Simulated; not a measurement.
**SrMg (Pm-3m): cell relaxations under several functionals**

A script is to give cell relaxations under several functionals; the system is SrMg (Pm-3m).

Computed with the Python package of the program. The levels of theory stand in the script.

## Step 1: The system

Symmetry: Pm-3m, No. 221, cubic system. Conventional cell: a = 4.190 Å, b = 4.190 Å, c = 4.190 Å, α = 90.00°, β = 90.00°, γ = 90.00°. Around Sr (site symmetry m-3m) lie 8 Mg at 3.63 Å. Mg (site symmetry m-3m) is surrounded by 8 Sr at 3.63 Å.

The script holds or builds the structure itself.

## Step 2: Script

The input, run_lattice.py:

```python
"""Relaxed cell of SrMg under several functionals."""

import warnings

import dft
import numpy as np

def edges_and_angles(cell):
    cell = np.asarray(cell)
    a, b, c = np.linalg.norm(cell, axis=1)
    cosines = cell[1] @ cell[2] / (b * c), cell[0] @ cell[2] / (a * c), cell[0] @ cell[1] / (a * b)
    return (a, b, c, *np.degrees(np.arccos(cosines)))


def main() -> None:
    warnings.simplefilter("ignore", dft.DeckWarning)

    xtal = (
        dft.Lattice.cubic(4.19032)
        .space_group(221)
        .atom("Sr", (0.5, 0.5, 0.5))
        .atom("Mg", (0.0, 0.0, 0.0))
    )

    setup = (
        xtal.calculation()
        .basis(510)
        .kpoints(density=3.1)
        .occupations("cold")
        .relax(cell=True, force_tolerance=0.05)
    )

    levels = [("blyp", "d3bj"), ("lda", "none"), ("pbesol", "none")]
    print("level            a       b       c    alpha   beta  gamma  V/atom  steps")
    for name, dispersion in levels:
        seen = []
        run = setup.functional(name, dispersion=dispersion).session().plan()
        res = run.execute(on_event=lambda e: seen.append(e) if e["event"] == "relax_step" else None)
        cell = res.lattice.cell_ang
        label = name if dispersion == "none" else f"{name}+{dispersion}"
        print("{:13s} {:7.4f} {:7.4f} {:7.4f} {:6.2f} {:6.2f} {:6.2f}".format(label, *edges_and_angles(cell)), f"{abs(np.linalg.det(cell)) / len(res.lattice.sites):7.3f} {len(seen):5d}")


if __name__ == "__main__":
    main()
```

## Step 3: The calls as engine input

The package turns the script's settings into the engine's input (first run):

```yaml
crystal:
  lattice:
    bravais: cubic
    a: 4.19032
  space_group: 221
  atoms:
    - { symbol: Sr, position: [0.5, 0.5, 0.5] }
    - { symbol: Mg, position: [0.0, 0.0, 0.0] }
basis:
  ecutwfc: 510.0
kpoints:
  mp_grid:
    kspacing: 0.3225806451612903
hamiltonian:
  xc: blyp
  dispersion: d3bj
scf:
  occupations:
    method: cold
relax:
  f_tol: 0.05
  cell: {}
```

## Step 4: The run

On the command line:

```sh
python run_lattice.py
```

Output:

```text
level            a       b       c    alpha   beta  gamma  V/atom  steps
blyp+d3bj      4.0520  4.0520  4.0520  90.00  90.00  90.00  33.265     5
lda            4.0532  4.0532  4.0532  90.00  90.00  90.00  33.294     5
pbesol         4.1159  4.1159  4.1159  90.00  90.00  90.00  34.862     4
```

Run time: 9.7 s. Hardware: 1 thread of Arm Neoverse V2, shared host; peak memory 0.39 GiB.

## Step 5: What changed from run to run

The engine's inputs for the other runs:

Run 2, against run 1:

```diff
@@ -15,2 +15,2 @@
-  xc: blyp
-  dispersion: d3bj
+  xc: lda
+  dispersion: none
```

Run 3, against run 1:

```diff
@@ -15,2 +15,2 @@
-  xc: blyp
-  dispersion: d3bj
+  xc: pbesol
+  dispersion: none
```

## Step 6: Run by run

The 3 runs, in the order started:

| run | functional | dispersion | energy (eV/atom) | final volume (Å³/atom) | pressure (GPa) | SCF cycles in all | CPU time (s) |
| --- | --- | --- | --- | --- | --- | --- | --- |
| 1 | blyp | d3bj | -2742.3878 | 33.26 | 0.00 | 25 | 3.4 |
| 2 | lda | none | -2673.0538 | 33.29 | -0.01 | 24 | 2.9 |
| 3 | pbesol | none | -2702.2116 | 34.86 | 0.04 | 19 | 2.5 |

Energies are free energies F = E - TS of the smeared occupations. Totals hang on functional and potentials, so only runs at one level compare.

## Step 7: How the relaxation of run 1 went

Step by step:

```csv
step,E - E(step 1) (eV/cell),largest force component (eV/Å),pressure (GPa),volume (Å³)
1,0.0000,0.0000,-1.92,73.58
2,-0.0339,0.0000,-1.06,69.98
3,-0.0454,0.0000,0.19,65.99
4,-0.0458,0.0000,0.00,66.53
5,-0.0457,0.0000,0.00,66.53
```

Step 1 is the start.

|  | before | after | change |
| --- | --- | --- | --- |
| a (Å) | 4.190 | 4.052 | -3.3 % |
| b (Å) | 4.190 | 4.052 | -3.3 % |
| c (Å) | 4.190 | 4.052 | -3.3 % |
| volume (Å³/atom) | 36.79 | 33.26 | -9.6 % |
| shortest distance (Å) | 3.629 | 3.509 | -3.3 % |
| space group (0.01 Å) | Pm-3m | Pm-3m | same |

The run keeps the 48 symmetry operations of the start, so it could not have lowered the symmetry.

## Step 8: Path of the relaxation of run 3

Step by step:

```csv
step,energy from step 1 (eV/cell),largest force component (eV/Å),pressure (GPa),volume (Å³)
1,0.0000,0.0000,-1.04,73.58
2,-0.0096,0.0000,-0.52,71.62
3,-0.0126,0.0000,0.04,69.72
4,-0.0125,0.0000,0.04,69.72
```

Step 1 is the start.

|  | before | after | change |
| --- | --- | --- | --- |
| a (Å) | 4.190 | 4.116 | -1.8 % |
| b (Å) | 4.190 | 4.116 | -1.8 % |
| c (Å) | 4.190 | 4.116 | -1.8 % |
| volume (Å³/atom) | 36.79 | 34.86 | -5.2 % |
| shortest distance (Å) | 3.629 | 3.564 | -1.8 % |
| space group (0.01 Å) | Pm-3m | Pm-3m | same |

Forces and stress were held to the start's 48 operations: a distortion of lower symmetry was not tested.

## Step 9: What came out

| quantity | value |
| --- | --- |
| runs compared | 3 |
| relaxed volume | 33.26 (blyp d3bj) to 34.86 Å³/atom (pbesol) |

**Reading.** From smallest to largest: BLYP+D3BJ (33.26 Å³ an atom, -9.6 % against the start), LDA (33.29 Å³ an atom, -9.5 % against the start) and PBEsol (34.86 Å³ an atom, -5.2 % against the start). The spread is 4.8 % in volume. In run 1, the volume shrank by 9.6 % over 3 moves, and the space group stayed Pm-3m. In run 3, the volume shrank by 5.2 % over 2 moves, and the space group stayed Pm-3m. BLYP and dispersion corrections can be several per cent off in the lattices and pressures of metals. The mesh is modest for a metal, so energies are good to some meV an atom at best, and derived values to several per cent. The structure comes from a database of computed cells and needn't be a stable or known phase.
